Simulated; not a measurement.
# CdAg: two normal modes frozen in, part 3 of 3

A grid of calculations on CdAg (R-3m, No. 166; 2 atoms in the cell), to see where the energy is lowest and how it rises around there.

DFT LDA, scalar-relativistic, plane waves, PAW. Earlier steps stand in the parts before.

**5. Normal modes**

Input file input.yaml:

```yaml
crystal:
  lattice:
    - [1.4726800775, 0.8502522392, 4.6393776834]
    - [-1.4726800775, 0.8502522392, 4.6393776834]
    - [0.0, -1.7005044783, 4.6393776834]
  atoms:
    - { symbol: Cd, position: [0.5, 0.5, 0.5] }
    - { symbol: Ag, position: [0.0, 0.0, 0.0] }
basis:
  ecutwfc: 420
kpoints:
  mp_grid: { grid: [18, 18, 18] }
hamiltonian:
  xc: lda
  pseudopotentials: { kind: paw }
scf:
  occupations: { method: gaussian, width: 0.15 }
output:
  eigenvalues: true
phonons:
  method: fd
  supercell: [1, 1, 1]
  amplitude: 0.02
  eigenvectors: true
  dielectric: false
```

Run with:

```bash
$ dft run input.yaml --threads 1 --pin off --max-ram 2048MiB --backend cpu --events-out ev --progress --plain --runs-dir out
```

What it wrote (excerpt; [...] marks lines left out):

```text
Warning: RAYON_NUM_THREADS=1 ignored (pool sized by the plan → 1); use --threads N
[...]
Pseudopotentials: kind: paw
Pseudopotential: Cd, paw, valence charge 20, recommended cutoff 420 eV (normal), Cd.paw
Pseudopotential: Ag, paw, valence charge 19, recommended cutoff 420 eV (normal), Ag.paw
Functional definition: SPW92
[...]
Crystal: 2 atoms, lattice volume = 34.855 Å³
Basis set: ecut = 420 eV, 675 PW (Γ)
[...]
  ASR residual: 9.468e-5 → 0.000e0 eV/Å²; symmetrization residual: 8.964e-5 eV/Å²
  largest component of a force at the reference: 6.7e-29 eV/Å
  ASR residual per site (eV/Å²): 3.71e-5 9.47e-5
  Γ frequencies (cm⁻¹): 0.00 0.00 0.00 80.95 80.95 173.56
  density of states and harmonic sums: on the 24×24×24 q-mesh, interpolated from the force constants of a 1×1×1 supercell (no non-analytic term)
  largest difference from the sums on the solved wave vectors: F 7.00e-1 eV, S 9.58e-4 and C_V 2.59e-4 eV/K
[...]
```

Run time: 8.6 min. Hardware: 1 thread of Arm Neoverse N1, shared host; peak memory 1.5 GiB.

The modes, lowest first (cm⁻¹, without the LO–TO term): 1: 0, 2: 0, 3: 0, 4: 81, 5: 81, 6: 174. Three modes near zero are the rigid translations.

**6. Setting up the map**

The energy is mapped over two normal modes frozen in (zone-centre modes of the cell shown).

- amplitude of mode 4 (81 cm⁻¹), largest displacement: 5 values from −0.343 to 0.343 Å
- amplitude of mode 5 (81 cm⁻¹), largest displacement: 5 values from −0.343 to 0.343 Å

Nothing else is relaxed (the cell and all other modes fixed). Energies count from the relaxed high-symmetry cell. Points are written as (first, second).

The patterns, per unit of each coordinate (Å):

```csv
atom,x1,y1,z1,x2,y2,z2
Cd1,0.960,0.000,0.000,0.000,0.960,0.000
Ag2,-1.000,0.000,0.000,0.000,-1.000,0.000
```

Of the runs on the grid, 7 are shown in the steps below; the others differ only in the two coordinates.

**7. Point (−0.343 Å, −0.343 Å)**

Input file input.yaml:

```yaml
crystal:
  lattice:
    - [1.4726800775, 0.8502522392, 4.6393776834]
    - [-1.4726800775, 0.8502522392, 4.6393776834]
    - [0.0, -1.7005044783, 4.6393776834]
  atoms:
    - { symbol: Cd, position: [0.3237387332, 0.5472290641, 0.6290322027] }
    - { symbol: Ag, position: [0.1836892991, -0.0492193993, -0.1344698997] }
basis:
  ecutwfc: 420
kpoints:
  mp_grid: { grid: [18, 18, 18] }
hamiltonian:
  xc: lda
  pseudopotentials: { kind: paw }
scf:
  occupations: { method: gaussian, width: 0.15 }
output:
  forces: true
  stress: true
  eigenvalues: true
```

Run with:

```bash
$ dft run input.yaml --threads 1 --pin off --max-ram 2048MiB --backend cpu --events-out ev --progress --plain --runs-dir out
```

What it wrote (excerpt; [...] marks lines left out):

```text
Warning: RAYON_NUM_THREADS=1 ignored (pool sized by the plan → 1); use --threads N
[...]
Pseudopotentials: kind: paw
Pseudopotential: Cd, paw, valence charge 20, recommended cutoff 420 eV (normal), Cd.paw
Pseudopotential: Ag, paw, valence charge 19, recommended cutoff 420 eV (normal), Ag.paw
Functional definition: SPW92
[...]
Crystal: 2 atoms, lattice volume = 34.855 Å³
Basis set: ecut = 420 eV, 675 PW (Γ), FFT grids on a1−a3, a2−a3, a3
[...]
Entropy (-TS):   -0.006152 eV (-3.076 meV/atom)
Fermi energy:    17.794549 eV
[...]
--- Forces (eV/Å), atoms counted from 1 ---
  atom   1  Cd     0.51767938     0.43539740    -0.99755937
  atom   2  Ag    -0.51767561    -0.43539027     0.99753304
[...]
--- Stress (GPa, compression-positive) ---
        0.254512      -1.416406      -9.765621
       -1.416406      -0.988667       1.192633
       -9.765621       1.192633      22.650969
  P = ⅓ Tr σ = 7.3056 GPa (73.056 kbar)
--- Band table (eV; the first three rows and the last of 2920) ---
[... band rows left out ...]
[...]
```

Wall time 5.8 min (1 thread of Arm Neoverse N1, shared host); peak memory 2 GiB.

That is 0.454 eV from the zero.

**8. Grid point (0.000 Å, −0.343 Å)**

Edit input.yaml of step 7 so:

```diff
@@ -6,4 +6,4 @@
   atoms:
-    - { symbol: Cd, position: [0.3237387332, 0.5472290641, 0.6290322027] }
-    - { symbol: Ag, position: [0.1836892991, -0.0492193993, -0.1344698997] }
+    - { symbol: Cd, position: [0.4354838986, 0.4354838986, 0.6290322027] }
+    - { symbol: Ag, position: [0.0672349499, 0.0672349499, -0.1344698997] }
 basis:
```

Run with:

```bash
$ dft run input.yaml --threads 1 --pin off --max-ram 2048MiB --backend cpu --events-out ev --progress --plain --runs-dir out
```

What it wrote (excerpt; [...] marks lines left out):

```text
[...]
SCF converged after 7 iterations
Free energy (F): -15575.894641 eV
[...]
E sigma→0 (E₀):  -15575.891692 eV
Entropy (-TS):   -0.005898 eV (-2.949 meV/atom)
Fermi energy:    17.771277 eV
[...]
--- Forces (eV/Å), atoms counted from 1 ---
  atom   1  Cd     0.00000000     0.68513285     0.58174070
  atom   2  Ag     0.00000000    -0.68512441    -0.58172152
[...]
--- Stress (GPa, compression-positive) ---
        0.602999       0.000000       0.000000
        0.000000      -0.710242       5.727896
        0.000000       5.727896      13.037120
  P = ⅓ Tr σ = 4.3100 GPa (43.100 kbar)
--- Band table (eV; the first three rows and the last of 1550) ---
  k-point 0: bands = ["-85.2085", "-74.6000", "-46.3400", "-46.3156", "-46.3107", "-38.2366", "-38.0540", "-38.0468", "7.7285", "8.3418", "8.3775", "8.3910", "9.0003", "9.0197", "11.5312", "12.6678", "12.7208", "13.4493", "13.4623", "16.0453", "19.5684", "31.8452", "32.9856", "33.3536"]
[...]
```

It took 3 min on 1 thread of Arm Neoverse N1, shared host; peak memory 1.3 GiB.

Energy on the map's scale: 0.263 eV.

**9. Point (−0.343 Å, 0.000 Å)**

Edit input.yaml of step 8 so:

```diff
@@ -6,4 +6,4 @@
   atoms:
-    - { symbol: Cd, position: [0.4354838986, 0.4354838986, 0.6290322027] }
-    - { symbol: Ag, position: [0.0672349499, 0.0672349499, -0.1344698997] }
+    - { symbol: Cd, position: [0.3882548345, 0.6117451655, 0.5] }
+    - { symbol: Ag, position: [0.1164543492, -0.1164543492, 0.0] }
 basis:
```

Run with:

```bash
$ dft run input.yaml --threads 1 --pin off --max-ram 2048MiB --backend cpu --events-out ev --progress --plain --runs-dir out
```

What it wrote (excerpt; [...] marks lines left out):

```text
[...]
SCF converged after 7 iterations
Free energy (F): -15575.897827 eV
[...]
E sigma→0 (E₀):  -15575.894886 eV
Entropy (-TS):   -0.005883 eV (-2.941 meV/atom)
Fermi energy:    17.768023 eV
[...]
--- Forces (eV/Å), atoms counted from 1 ---
  atom   1  Cd     0.66020666    -0.00000000     0.00000000
  atom   2  Ag    -0.66019842     0.00000000    -0.00000000
[...]
--- Stress (GPa, compression-positive) ---
       -1.141023       0.000000      -0.000000
        0.000000       1.082521      -6.408265
       -0.000000      -6.408265      12.848241
  P = ⅓ Tr σ = 4.2632 GPa (42.632 kbar)
--- Band table (eV; the first three rows and the last of 1550) ---
  k-point 0: bands = ["-85.2089", "-74.6005", "-46.3407", "-46.3183", "-46.3083", "-38.2374", "-38.0513", "-38.0499", "7.7235", "8.3317", "8.3833", "8.3836", "8.9610", "9.0543", "11.5446", "12.6644", "12.7327", "13.4180", "13.5085", "16.0449", "19.5693", "31.6902", "32.9225", "33.5402"]
[...]
```

Wall time 3 min (1 thread of Arm Neoverse N1, shared host); peak memory 1.3 GiB.

Energy on the map's scale: 0.260 eV.

**10. Point (−0.343 Å, −0.172 Å)**

Edit input.yaml of step 9 so:

```diff
@@ -6,4 +6,4 @@
   atoms:
-    - { symbol: Cd, position: [0.3882548345, 0.6117451655, 0.5] }
-    - { symbol: Ag, position: [0.1164543492, -0.1164543492, 0.0] }
+    - { symbol: Cd, position: [0.3559967839, 0.5794871148, 0.5645161014] }
+    - { symbol: Ag, position: [0.1500718241, -0.0828368743, -0.0672349499] }
 basis:
```

Run with:

```bash
$ dft run input.yaml --threads 1 --pin off --max-ram 2048MiB --backend cpu --events-out ev --progress --plain --runs-dir out
```

What it wrote (excerpt; [...] marks lines left out):

```text
Warning: RAYON_NUM_THREADS=1 ignored (pool sized by the plan → 1); use --threads N
[...]
Pseudopotentials: kind: paw
Pseudopotential: Cd, paw, valence charge 20, recommended cutoff 420 eV (normal), Cd.paw
Pseudopotential: Ag, paw, valence charge 19, recommended cutoff 420 eV (normal), Ag.paw
Functional definition: SPW92
[...]
Crystal: 2 atoms, lattice volume = 34.855 Å³
Basis set: ecut = 420 eV, 675 PW (Γ), FFT grids on a1−a3, a2−a3, a3
[...]
Entropy (-TS):   -0.005928 eV (-2.964 meV/atom)
Fermi energy:    17.780689 eV
[...]
--- Forces (eV/Å), atoms counted from 1 ---
  atom   1  Cd     0.63477237     0.32630124    -0.77120248
  atom   2  Ag    -0.63476444    -0.32629774     0.77117989
[...]
--- Stress (GPa, compression-positive) ---
       -0.675999      -0.533737      -5.268105
       -0.533737       0.399170      -4.173288
       -5.268105      -4.173288      15.825268
  P = ⅓ Tr σ = 5.1828 GPa (51.828 kbar)
--- Band table (eV; the first three rows and the last of 2920) ---
[... band rows left out ...]
[...]
```

Wall time 5.7 min (1 thread of Arm Neoverse N1, shared host); peak memory 2 GiB.

On the map this point reads 0.319 eV.

**11. The run at (−0.172 Å, −0.343 Å)**

Edit input.yaml of step 10 so:

```diff
@@ -6,4 +6,4 @@
   atoms:
-    - { symbol: Cd, position: [0.3559967839, 0.5794871148, 0.5645161014] }
-    - { symbol: Ag, position: [0.1500718241, -0.0828368743, -0.0672349499] }
+    - { symbol: Cd, position: [0.3796113159, 0.4913564814, 0.6290322027] }
+    - { symbol: Ag, position: [0.1254621245, 0.0090077753, -0.1344698997] }
 basis:
```

Run with:

```bash
$ dft run input.yaml --threads 1 --pin off --max-ram 2048MiB --backend cpu --events-out ev --progress --plain --runs-dir out
```

What it wrote (excerpt; [...] marks lines left out):

```text
Warning: RAYON_NUM_THREADS=1 ignored (pool sized by the plan → 1); use --threads N
[...]
Pseudopotentials: kind: paw
Pseudopotential: Cd, paw, valence charge 20, recommended cutoff 420 eV (normal), Cd.paw
Pseudopotential: Ag, paw, valence charge 19, recommended cutoff 420 eV (normal), Ag.paw
Functional definition: SPW92
[...]
Crystal: 2 atoms, lattice volume = 34.855 Å³
Basis set: ecut = 420 eV, 675 PW (Γ), FFT grids on a1−a3, a2−a3, a3
[...]
Entropy (-TS):   -0.005961 eV (-2.980 meV/atom)
Fermi energy:    17.776965 eV
[...]
--- Forces (eV/Å), atoms counted from 1 ---
  atom   1  Cd     0.29558371     0.60914961     0.14021843
  atom   2  Ag    -0.29558004    -0.60914315    -0.14021402
[...]
--- Stress (GPa, compression-positive) ---
        0.632308      -1.152694      -6.249454
       -1.152694      -0.820509       4.463549
       -6.249454       4.463549      15.514285
  P = ⅓ Tr σ = 5.1087 GPa (51.087 kbar)
--- Band table (eV; the first three rows and the last of 2920) ---
[... band rows left out ...]
[...]
```

It took 5.6 min on 1 thread of Arm Neoverse N1, shared host; peak memory 2 GiB.

On the map this point reads 0.313 eV.

**12. Point (0.000 Å, −0.172 Å)**

Edit input.yaml of step 11 so:

```diff
@@ -6,4 +6,4 @@
   atoms:
-    - { symbol: Cd, position: [0.3796113159, 0.4913564814, 0.6290322027] }
-    - { symbol: Ag, position: [0.1254621245, 0.0090077753, -0.1344698997] }
+    - { symbol: Cd, position: [0.4677419493, 0.4677419493, 0.5645161014] }
+    - { symbol: Ag, position: [0.0336174749, 0.0336174749, -0.0672349499] }
 basis:
```

Run with:

```bash
$ dft run input.yaml --threads 1 --pin off --max-ram 2048MiB --backend cpu --events-out ev --progress --plain --runs-dir out
```

What it wrote (excerpt; [...] marks lines left out):

```text
Warning: RAYON_NUM_THREADS=1 ignored (pool sized by the plan → 1); use --threads N
[...]
Pseudopotentials: kind: paw
Pseudopotential: Cd, paw, valence charge 20, recommended cutoff 420 eV (normal), Cd.paw
Pseudopotential: Ag, paw, valence charge 19, recommended cutoff 420 eV (normal), Ag.paw
Functional definition: SPW92
[...]
Crystal: 2 atoms, lattice volume = 34.855 Å³
Basis set: ecut = 420 eV, 675 PW (Γ), FFT grids on a1−a3, a2−a3, a3
[...]
Entropy (-TS):   -0.005798 eV (-2.899 meV/atom)
Fermi energy:    17.726554 eV
[...]
--- Forces (eV/Å), atoms counted from 1 ---
  atom   1  Cd     0.00000000     0.41694084     0.08067287
  atom   2  Ag     0.00000000    -0.41693075    -0.08066871
[...]
--- Stress (GPa, compression-positive) ---
        0.312304      -0.000000       0.000000
       -0.000000      -0.172303       1.744176
        0.000000       1.744176       3.534460
  P = ⅓ Tr σ = 1.2248 GPa (12.248 kbar)
--- Band table (eV; the first three rows and the last of 1550) ---
[... band rows left out ...]
[...]
```

It took 3 min on 1 thread of Arm Neoverse N1, shared host; peak memory 1.3 GiB.

That is 0.072 eV from the zero.

**13. Grid point (−0.172 Å, 0.000 Å)**

Edit input.yaml of step 12 so:

```diff
@@ -6,4 +6,4 @@
   atoms:
-    - { symbol: Cd, position: [0.4677419493, 0.4677419493, 0.5645161014] }
-    - { symbol: Ag, position: [0.0336174749, 0.0336174749, -0.0672349499] }
+    - { symbol: Cd, position: [0.4441274173, 0.5558725827, 0.5] }
+    - { symbol: Ag, position: [0.0582271746, -0.0582271746, 0.0] }
 basis:
@@ -21 +21,5 @@
   eigenvalues: true
+  write_density: true
+  write_potential: true
+  elf: true
+  volumetric_format: npy
```

Run with:

```bash
$ dft run input.yaml --threads 1 --pin off --max-ram 2048MiB --backend cpu --events-out ev --progress --plain --runs-dir out
```

What it wrote:

```text
[... 34 lines left out ...]
SCF 1 converged in 7 iterations: F = -15576.085691 eV  dr2 = 9.61e-9
SCF converged after 7 iterations
Free energy (F): -15576.085691 eV
Harris-Foulkes:  -15576.085691 eV  (|F-HF|=7.60e-9)
Internal energy: -15576.079900 eV  (E = F + TS)
E sigma→0 (E₀):  -15576.082795 eV
Entropy (-TS):   -0.005792 eV (-2.896 meV/atom)
Fermi energy:    17.726534 eV
--- Per-component energies (eV) ---
  E_band       = -570.804768
  E_kinetic    = 1034.450995
  E_local      = -4811.126280  (includes V_loc(G=0)·N_el)
  E_nonlocal   = 125.416072
  E_hartree    = 2245.197467
  E_xc         = -361.174871
  E_vxc        = -458.577613  (∫ρ·V_xc dr)
  E_paw        = -7715.734128  (= ΣΔE_a)
  E_vpaw       = -951.359417  (= ΣTr[D̂ρ^β])
  E_aug_tail   = 0.000276  (compensation charges beyond the density's cutoff)
  E_ewald      = -6094.600807
  E_core_change = 1.491376  (= ΣΔE_core)
  E_smearing   = -0.005792  (= −TS)
  E_closure    = -0.000000  (closes the sum)
  Σ components = -15576.085691   (vs F -15576.085691, Δ=0.00e0)
--- Forces (eV/Å), atoms counted from 1 ---
  atom   1  Cd     0.41575719    -0.00000000     0.00000000
  atom   2  Ag    -0.41574880     0.00000000    -0.00000000
  max |Σ_I F_I| component: 8.39e-6 eV/Å
--- Stress (GPa, compression-positive) ---
       -0.213258      -0.000000       0.000000
       -0.000000       0.354400      -1.791098
        0.000000      -1.791098       3.530802
  P = ⅓ Tr σ = 1.2240 GPa (12.240 kbar)
--- Band table (eV; the first three rows and the last of 1550) ---
  k-point 0: bands = ["-85.1906", "-74.5742", "-46.3050", "-46.3035", "-46.2966", "-38.1829", "-38.0349", "-38.0341", "7.7389", "8.3749", "8.3799", "8.4166", "9.0097", "9.0361", "11.6381", "12.7324", "12.7600", "13.5357", "13.5677", "16.0175", "19.5031", "31.4034", "32.6224", "32.8458"]
  k-point 1: bands = ["-85.1904", "-74.5740", "-46.3064", "-46.3040", "-46.2968", "-38.1825", "-38.0379", "-38.0349", "7.7831", "8.3585", "8.4107", "8.4835", "8.9772", "9.0306", "11.6778", "12.7335", "12.7739", "13.4478", "13.5275", "16.2076", "19.5574", "31.0942", "32.3156", "32.5759"]
  k-point 2: bands = ["-85.1900", "-74.5732", "-46.3110", "-46.3054", "-46.2969", "-38.1816", "-38.0466", "-38.0371", "7.8901", "8.3173", "8.5002", "8.6978", "8.8865", "9.0148", "11.7880", "12.6725", "12.8871", "13.1773", "13.5025", "16.6754", "19.7385", "29.7214", "31.8025", "32.0986"]
  k-point 1549: bands = ["-85.1906", "-74.5742", "-46.3048", "-46.3036", "-46.2962", "-38.1840", "-38.0349", "-38.0341", "7.7755", "8.3779", "8.3985", "9.0437", "9.0583", "10.1913", "10.7299", "12.3623", "12.6910", "12.7202", "13.4877", "13.5254", "27.3255", "27.7526", "31.8178", "32.1509"]
```

Run time: 4.4 min. Hardware: 1 thread of Arm Neoverse N1, shared host; peak memory 1.3 GiB.

The maps below are laid out on this run's own conventional cell (a, b, c = 5.102, 2.945, 4.941 Å).

Density in a lattice plane of the grid's cell (edges 2.95 and 4.94 Å, at 0.000 of the third edge), which holds Cd and Ag.

Values in e/Å³, 12 rows by 8 columns:
```
10.39  4.06  0.75  0.22  0.21  0.63  3.76  9.81
 1.74  0.76  0.29  0.17  0.17  0.30  0.76  1.66
 0.29  0.22  0.18  0.21  0.27  0.30  0.31  0.32
 0.18  0.17  0.28  0.73  1.64  1.54  0.70  0.28
 0.20  0.22  0.73  4.16 11.73 10.74  3.61  0.59
 0.23  0.26  1.24  8.36 23.62 21.30  7.22  0.93
 0.20  0.22  0.73  4.16 11.73 10.74  3.62  0.59
 0.18  0.17  0.28  0.73  1.65  1.54  0.69  0.28
 0.29  0.22  0.18  0.21  0.27  0.30  0.31  0.32
 1.74  0.76  0.29  0.17  0.17  0.30  0.76  1.66
10.40  4.06  0.75  0.22  0.21  0.63  3.76  9.80
19.03  7.59  1.26  0.27  0.24  1.02  7.00 17.95
```
Columns run along the first of these edges and rows up along the second, over one cell in 8 and 12 even steps from the bottom left corner. Atoms in the plane (fractional): Cd at (0.56, 0.50), Ag at (0.94, 0.00).

ELF in the same plane.

Ten even steps from '0' (0.17) to '9' (0.90):
```
76420000024578
54310000012456
32100000001233
10000000000011
00000000000000
00000000100000
00000123321000
00001245553200
00002468875310
00002479986310
00002468875310
00001245553200
00000123321000
00000000100000
00000000000000
10000000000011
32100000001233
54310000012456
76420000024578
97531000024689
```
Columns run along the first of these edges and rows up along the second, over one cell in 14 and 20 even steps from the bottom left corner. Atoms in the plane (fractional): Cd at (0.56, 0.50), Ag at (0.94, 0.00).

Both are smooth fields of the valence electrons: close to the nuclei they are not physical.

On the map this point reads 0.072 eV.

**14. Energy over the grid**

8 points were computed, 13 more follow by symmetry, and 4 have no value (skipped by design, atoms too close, or no result). Energies in eV, from the relaxed high-symmetry cell:

```
amplitude of mode 5 (81 cm⁻¹), largest displacement (Å) ↓, amplitude of mode 4 (81 cm⁻¹), largest displacement (Å) →  −0.343  −0.172  0.000  0.172  0.343
                                                                                                               0.343   0.454   0.313  0.263  0.313  0.454
                                                                                                               0.172   0.319       –  0.072      –  0.319
                                                                                                               0.000   0.260   0.072  0.000  0.072  0.260
                                                                                                              −0.172   0.319       –  0.072      –  0.319
                                                                                                              −0.343   0.454   0.313  0.263  0.313  0.454
```

The pressure (GPa) at each point:

| amplitude of mode 5 (81 cm⁻¹), largest displacement (Å) ↓, amplitude of mode 4 (81 cm⁻¹), largest displacement (Å) → | −0.343 | −0.172 | 0.000 | 0.172 | 0.343 |
| --- | --- | --- | --- | --- | --- |
| 0.343 | 7.3 | 5.1 | 4.3 | 5.1 | 7.3 |
| 0.172 | 5.2 | – | 1.2 | – | 5.2 |
| 0.000 | 4.3 | 1.2 | 0.0 | 1.2 | 4.3 |
| −0.172 | 5.2 | – | 1.2 | – | 5.2 |
| −0.343 | 7.3 | 5.1 | 4.3 | 5.1 | 7.3 |

**15. Summary of results**

This closing draws on all 3 parts. Changes of volume or cell count from the first structure of part 1.

| quantity | value |
| --- | --- |
| relaxed cell (conventional) | a = 2.945 Å, b = 2.945 Å, c = 13.918 Å, α = 90.00°, β = 90.00°, γ = 120.00° |
| space group (0.01 Å) | R-3m (No. 166) |
| volume | 17.43 Å³/atom |
| formation energy (elements from runs with the same settings, not shown) | -0.06 eV/atom |
| lowest point | (0.000 Å, 0.000 Å), 0.000 eV |
| highest computed point (blank points may lie higher) | (−0.343 Å, −0.343 Å), 0.454 eV above the lowest |
| modes | 6 from 0 to 174 cm⁻¹ |
| pressure (GPa) | 0.0 at (0.000 Å, 0.000 Å) to 7.3 at (−0.343 Å, −0.343 Å); 0.0 at the lowest point |
| time for all points | 31 min on 1 thread, shared host |

Relaxation lowered the volume by 7.8 %. The cell is stable against its own zone-centre modes, which says nothing of other wave vectors. The lowest computed point is at (0.000 Å, 0.000 Å), which is the relaxed high-symmetry cell itself. No other kind of well shows on this grid. The highest computed point, (−0.343 Å, −0.343 Å), lies 0.454 eV above the lowest. Round the minimum the two coordinates are nearly uncoupled. A rigid map gives upper bounds: relaxing the other coordinates can only lower a point.
